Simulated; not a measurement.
# Sr: what the functional changes, part 2 of 2

How much do pressure and electronic structure of Sr hang on the functional? The cell is held and solved under LDA, PBEsol, r²SCAN. Some runs scale the volume too.

Several functionals; a database cell (COD). The steps go on from the part before.

## Step 7: PBEsol, PAW

The COD cell was measured well above room temperature, so it is larger than a cold one.

input.yaml reads:

```yaml
crystal:
  lattice:
    - [-2.425, 2.425, 2.425]
    - [2.425, -2.425, 2.425]
    - [2.425, 2.425, -2.425]
  atoms:
    - { symbol: Sr, position: [0.0, 0.0, 0.0] }
kpoints:
  mp_grid: { grid: [10, 10, 10] }
  band_path:
    path:
      - [0.0, 0.0, 0.0]
      - [0.5, -0.5, 0.5]
      - [0.0, 0.0, 0.5]
      - [0.0, 0.0, 0.0]
      - [0.25, 0.25, 0.25]
      - [0.5, -0.5, 0.5]
      - [0.25, 0.25, 0.25]
      - [0.0, 0.0, 0.5]
    npoints: 5
scf:
  occupations: { method: fermi_dirac, width: 0.05 }
hamiltonian:
  xc: pbesol
  pseudopotentials: { kind: paw }
output:
  forces: true
  stress: true
  eigenvalues: true
  efg: { contact_densities: true }
```

Standard output (excerpt; [...] marks lines left out):

```text
Sr: output.efg is read without spin–orbit coupling, which moves field gradients at and beside such atoms by some per cent and up to a factor of two; PAW files take it under magnetization.noncollinear and magnetization.spin_orbit
[...]
Pseudopotentials: kind: paw
Pseudopotential: Sr, paw, valence charge 10, recommended cutoff 420 eV (normal)
Functional definition: PBEsol
[...]
Crystal: 1 atoms, lattice volume = 57.042 Å³
Basis set: ecut = 420 eV, 1061 PW (Γ), exchange–correlation on 60×60×60 points (8 copies of the dense FFT grid, shifted against one another)
Bands: 9, of which v1, the nominal top of the filled ones, is band 5 counted from 1 (4 counted from 0)
Symmetry: 48 space group operations
Space group: Im-3m (ITA 229), of the structure as read, at distance tolerance 3.8e-5 Å
k-points: 47 of 1000
[...]
NSCF: frozen V_eff on 36 k-points
SCF converged after 6 iterations
Free energy (F): -3492.193096 eV
[...]
E sigma→0 (E₀):  -3492.187721 eV
Entropy (-TS):   -0.010749 eV (-10.749 meV/atom)
Fermi energy:    4.765459 eV
[...]
--- Forces (eV/Å), atoms counted from 1 ---
  atom   1  Sr     0.00000000    -0.00000000    -0.00000000
[...]
--- Stress (GPa, compression-positive) ---
       -1.154001       0.000000      -0.000000
       -0.000000      -1.154001       0.000000
       -0.000000       0.000000      -1.154001
  P = ⅓ Tr σ = -1.1540 GPa (-11.540 kbar)
--- PAW observables at the nuclei: V_zz in 10²¹ V/m², potentials from the cell's mean, atoms counted from 1 ---
  atom   1  Sr V_zz =    +0.000000   η = 0.0000   by run symmetry: forbidden
            electrostatic potential = -5503.219743 V   contact ρ = 400403.878902 e/Å³
--- Band table (eV; the first three rows and the last of 47) ---
  k-point 0: bands = ["-31.8547", "-13.7590", "-13.7590", "-13.7590", "1.1420", "7.0603", "7.0603", "7.0603", "8.3566"]
[...]
```

It took 1.6 s on 1 thread, shared host.

Result: pressure -1.15 GPa; no gap.

## Step 8: r²SCAN, LAPW

Changes to input.yaml since step 7:

```diff
@@ -23,4 +23,4 @@
 hamiltonian:
-  xc: pbesol
-  pseudopotentials: { kind: paw }
+  xc: r2scan
+  pseudopotentials: { kind: all_electron, lapw: { basis_error: 0.0005 } }
 output:
@@ -29,2 +29 @@
   eigenvalues: true
-  efg: { contact_densities: true }
```

Standard output (excerpt; [...] marks lines left out):

```text
LAPW: plane waves up to 4.618 Å⁻¹, error target 5.0e-4 eV per atom; small_component_spin mean_spin; Sr in spheres of 2.100 Å, 20 of its electrons in bands, Dirac shells []
[...]
[... 2 set-up lines as earlier in the session ...]
Functional definition: r2SCAN
[...]
Crystal: 1 atoms, lattice volume = 57.042 Å³
Basis set: ecut = 81.26007414934804 eV, 87 PW (Γ), exchange–correlation at level 3
Bands: 14, of which v1, the nominal top of the filled ones, is band 10 counted from 1 (9 counted from 0)
[... 2 set-up lines as earlier in the session ...]
k-points: 47 of 1000
[...]
SCF iter   1: F=—  HF=-86533.407752 eV  |F-HF|=—  |Δ(HF+E_count)|=         —  Δρ=3.60e-3  dr2=1.27e-2  dr2_τ=2.44e-3  ethr=6.34e-5  ⟨swp⟩=3.6  Hψ=4364  notcnv=0
[...]
SCF iter   8: F=-86533.480906 eV  HF=-86533.480906 eV  |F-HF|=3.68e-8  |Δ(HF+E_count)|=   2.12e-7  Δρ=4.57e-6  dr2=1.26e-8  dr2_τ=5.22e-12  ethr=8.95e-10  ⟨swp⟩=3.0  Hψ=2105  notcnv=0
[...]
NSCF: frozen V_eff on 36 k-points
SCF converged after 8 iterations
Free energy (F): -86533.480906 eV
[...]
E sigma→0 (E₀):  -86533.474528 eV
Entropy (-TS):   -0.012755 eV (-12.755 meV/atom)
Fermi energy:    5.730344 eV
[...]
--- Forces (eV/Å), atoms counted from 1 ---
  atom   1  Sr    -0.00000000    -0.00000000    -0.00000000
[...]
--- Stress (GPa, compression-positive) ---
       -0.228702      -0.000000       0.000000
       -0.000000      -0.228702       0.000000
        0.000000       0.000000      -0.228702
  P = ⅓ Tr σ = -0.2287 GPa (-2.287 kbar)
--- Band table (eV; the first three rows and the last of 47) ---
  k-point 0: bands = ["-120.0021", "-120.0021", "-120.0021", "-120.0016", "-120.0016", "-32.3120", "-13.5754", "-13.5754", "-13.5754", "1.9229", "8.4245", "8.4245", "8.4245", "9.7415"]
[...]
```

Wall time 2.7 s (1 thread, shared host).

Read from it: pressure -0.23 GPa; no gap.

## Step 9: r²SCAN, PAW

Changes to input.yaml since step 8:

```diff
@@ -24,3 +24,3 @@
   xc: r2scan
-  pseudopotentials: { kind: all_electron, lapw: { basis_error: 0.0005 } }
+  pseudopotentials: { kind: paw }
 output:
@@ -29 +29,2 @@
   eigenvalues: true
+  efg: { contact_densities: true }
```

Standard output (excerpt; [...] marks lines left out):

```text
Sr: output.efg is read without spin–orbit coupling, which moves field gradients at and beside such atoms by some per cent and up to a factor of two; PAW files take it under magnetization.noncollinear and magnetization.spin_orbit
[...]
[... 1 set-up line as earlier in the session ...]
Pseudopotential: Sr, paw, valence charge 10, recommended cutoff 500 eV (meta_gga)
[... 1 set-up line as earlier in the session ...]
[...]
Crystal: 1 atoms, lattice volume = 57.042 Å³
Basis set: ecut = 500 eV, 1481 PW (Γ), exchange–correlation on 128×128×128 points (64 copies of the dense FFT grid, shifted against one another)
Bands: 9, of which v1, the nominal top of the filled ones, is band 5 counted from 1 (4 counted from 0)
[... 2 set-up lines as earlier in the session ...]
k-points: 47 of 1000
[...]
NSCF: frozen V_eff on 36 k-points
SCF converged after 6 iterations
Free energy (F): -3555.109615 eV
[...]
E sigma→0 (E₀):  -3555.103244 eV
Entropy (-TS):   -0.012742 eV (-12.742 meV/atom)
Fermi energy:    4.868015 eV
[...]
--- Forces (eV/Å), atoms counted from 1 ---
  atom   1  Sr    -0.00000000    -0.00000000     0.00000000
[...]
--- Stress (GPa, compression-positive) ---
       -0.226644       0.000000       0.000000
        0.000000      -0.226644       0.000000
        0.000000       0.000000      -0.226644
  P = ⅓ Tr σ = -0.2266 GPa (-2.266 kbar)
--- PAW observables at the nuclei: V_zz in 10²¹ V/m², potentials from the cell's mean, atoms counted from 1 ---
  atom   1  Sr V_zz =    -0.000000   η = 0.0000   by run symmetry: forbidden
            electrostatic potential = -5502.858940 V   contact ρ = 400776.128450 e/Å³
--- Band table (eV; the first three rows and the last of 47) ---
  k-point 0: bands = ["-33.1704", "-14.4347", "-14.4347", "-14.4347", "1.0619", "7.5631", "7.5631", "7.5631", "8.8793"]
[...]
```

Run time: 3.7 s. Hardware: 1 thread, shared host.

In short: pressure -0.23 GPa; no gap.

## Step 10: r²SCAN, LAPW, volume × 1.04

input.yaml reads:

```yaml
crystal:
  lattice:
    - [-2.4569115543, 2.4569115543, 2.4569115543]
    - [2.4569115543, -2.4569115543, 2.4569115543]
    - [2.4569115543, 2.4569115543, -2.4569115543]
  atoms:
    - { symbol: Sr, position: [0.0, 0.0, 0.0] }
kpoints:
  mp_grid: { grid: [10, 10, 10] }
scf:
  occupations: { method: fermi_dirac, width: 0.05 }
hamiltonian:
  xc: r2scan
  pseudopotentials: { kind: all_electron, lapw: { basis_error: 0.0005 } }
output:
  forces: true
  stress: true
  eigenvalues: true
```

Standard output (excerpt; [...] marks lines left out):

```text
LAPW: plane waves up to 4.538 Å⁻¹, error target 5.0e-4 eV per atom; small_component_spin mean_spin; Sr in spheres of 2.128 Å, 20 of its electrons in bands, Dirac shells []
[...]
[... 3 set-up lines as earlier in the session ...]
[...]
Crystal: 1 atoms, lattice volume = 59.324 Å³
Basis set: ecut = 78.46909087382862 eV, 87 PW (Γ), exchange–correlation at level 3
Bands: 14, of which v1, the nominal top of the filled ones, is band 10 counted from 1 (9 counted from 0)
[... 2 set-up lines as earlier in the session ...]
k-points: 47 of 1000
[...]
SCF iter   1: F=—  HF=-86533.400352 eV  |F-HF|=—  |Δ(HF+E_count)|=         —  Δρ=3.57e-3  dr2=1.34e-2  dr2_τ=2.17e-3  ethr=6.65e-5  ⟨swp⟩=3.6  Hψ=4355  notcnv=0
[...]
the basis was enlarged: its passes take 913.1 KiB over the memory plan, 1 of 1 planned eigensolver slots
[...]
SCF iter   8: F=-86533.475071 eV  HF=-86533.475071 eV  |F-HF|=3.44e-8  |Δ(HF+E_count)|=   2.07e-7  Δρ=4.41e-6  dr2=1.31e-8  dr2_τ=1.30e-11  ethr=1.16e-9  ⟨swp⟩=2.9  Hψ=2102  notcnv=0
[...]
SCF converged after 8 iterations
Free energy (F): -86533.475071 eV
[...]
E sigma→0 (E₀):  -86533.468208 eV
Entropy (-TS):   -0.013726 eV (-13.726 meV/atom)
Fermi energy:    5.437543 eV
[...]
--- Forces (eV/Å), atoms counted from 1 ---
  atom   1  Sr    -0.00000000     0.00000000     0.00000000
[...]
--- Stress (GPa, compression-positive) ---
       -0.585301       0.000000      -0.000000
        0.000000      -0.585301       0.000000
       -0.000000       0.000000      -0.585301
  P = ⅓ Tr σ = -0.5853 GPa (-5.853 kbar)
--- Band table (eV; the first three rows and the last of 47) ---
  k-point 0: bands = ["-120.3905", "-120.3905", "-120.3905", "-120.3900", "-120.3900", "-32.6906", "-13.9580", "-13.9580", "-13.9580", "1.6894", "8.0778", "8.0778", "8.0778", "9.3593"]
[...]
```

Wall time 2.3 s (1 thread, shared host).

This run gives: pressure -0.59 GPa; no gap.

## Step 11: r²SCAN, PAW, volume × 1.04

Changes to input.yaml since step 10:

```diff
@@ -13,3 +13,3 @@
   xc: r2scan
-  pseudopotentials: { kind: all_electron, lapw: { basis_error: 0.0005 } }
+  pseudopotentials: { kind: paw }
 output:
@@ -18 +18,2 @@
   eigenvalues: true
+  efg: { contact_densities: true }
```

Standard output (excerpt; [...] marks lines left out):

```text
Sr: output.efg is read without spin–orbit coupling, which moves field gradients at and beside such atoms by some per cent and up to a factor of two; PAW files take it under magnetization.noncollinear and magnetization.spin_orbit
[...]
[... 3 set-up lines as earlier in the session ...]
[...]
Crystal: 1 atoms, lattice volume = 59.324 Å³
Basis set: ecut = 500 eV, 1505 PW (Γ), exchange–correlation on 128×128×128 points (64 copies of the dense FFT grid, shifted against one another)
Bands: 9, of which v1, the nominal top of the filled ones, is band 5 counted from 1 (4 counted from 0)
[... 2 set-up lines as earlier in the session ...]
k-points: 47 of 1000
[...]
SCF converged after 6 iterations
Free energy (F): -3555.103801 eV
[...]
E sigma→0 (E₀):  -3555.096941 eV
Entropy (-TS):   -0.013720 eV (-13.720 meV/atom)
Fermi energy:    4.608561 eV
[...]
--- Forces (eV/Å), atoms counted from 1 ---
  atom   1  Sr    -0.00000000     0.00000000     0.00000000
[...]
--- Stress (GPa, compression-positive) ---
       -0.582263       0.000000       0.000000
        0.000000      -0.582263       0.000000
       -0.000000      -0.000000      -0.582263
  P = ⅓ Tr σ = -0.5823 GPa (-5.823 kbar)
--- PAW observables at the nuclei: V_zz in 10²¹ V/m², potentials from the cell's mean, atoms counted from 1 ---
  atom   1  Sr V_zz =    +0.000000   η = 0.0000   by run symmetry: forbidden
            electrostatic potential = -5502.468509 V   contact ρ = 400775.537661 e/Å³
--- Band table (eV; the first three rows and the last of 47) ---
  k-point 0: bands = ["-33.5158", "-14.7841", "-14.7841", "-14.7841", "0.8616", "7.2493", "7.2493", "7.2493", "8.5301"]
[...]
```

Run time: 2.5 s. Hardware: 1 thread, shared host.

This run gives: pressure -0.58 GPa; no gap.

## Step 12: Comparison

```
                        run  pressure (GPa)  SCF cycles, all passes
                  LDA, LAPW           -1.85                       7
                   LDA, PAW           -1.85                       6
   LDA, LAPW, volume × 1.04           -2.09                       7
    LDA, PAW, volume × 1.04           -2.09                       6
               PBEsol, LAPW           -1.15                       7
                PBEsol, PAW           -1.15                       6
               r²SCAN, LAPW           -0.23                       8
                r²SCAN, PAW           -0.23                       6
r²SCAN, LAPW, volume × 1.04           -0.59                       8
 r²SCAN, PAW, volume × 1.04           -0.58                       6
```

## Step 13: What came out

The summary covers parts 1 to 2.

| quantity | value |
| --- | --- |
| pressure, LDA (LAPW) | -1.85 GPa |
| pressure, PBEsol (LAPW) | -1.15 GPa |
| pressure, r²SCAN (LAPW) | -0.23 GPa |
| pressure, LDA, LAPW, volume × 1.04 | -2.09 GPa |
| pressure, r²SCAN, LAPW, volume × 1.04 | -0.59 GPa |

What this shows: LAPW pressures run LDA (-1.8 GPa) < PBEsol (-1.2 GPa) < r²SCAN (-0.2 GPa); a lower pressure means a smaller equilibrium volume. Over the pairs set side by side here (LDA, LDA, PBEsol, r²SCAN, r²SCAN), PAW stays within 0.01 GPa of LAPW.
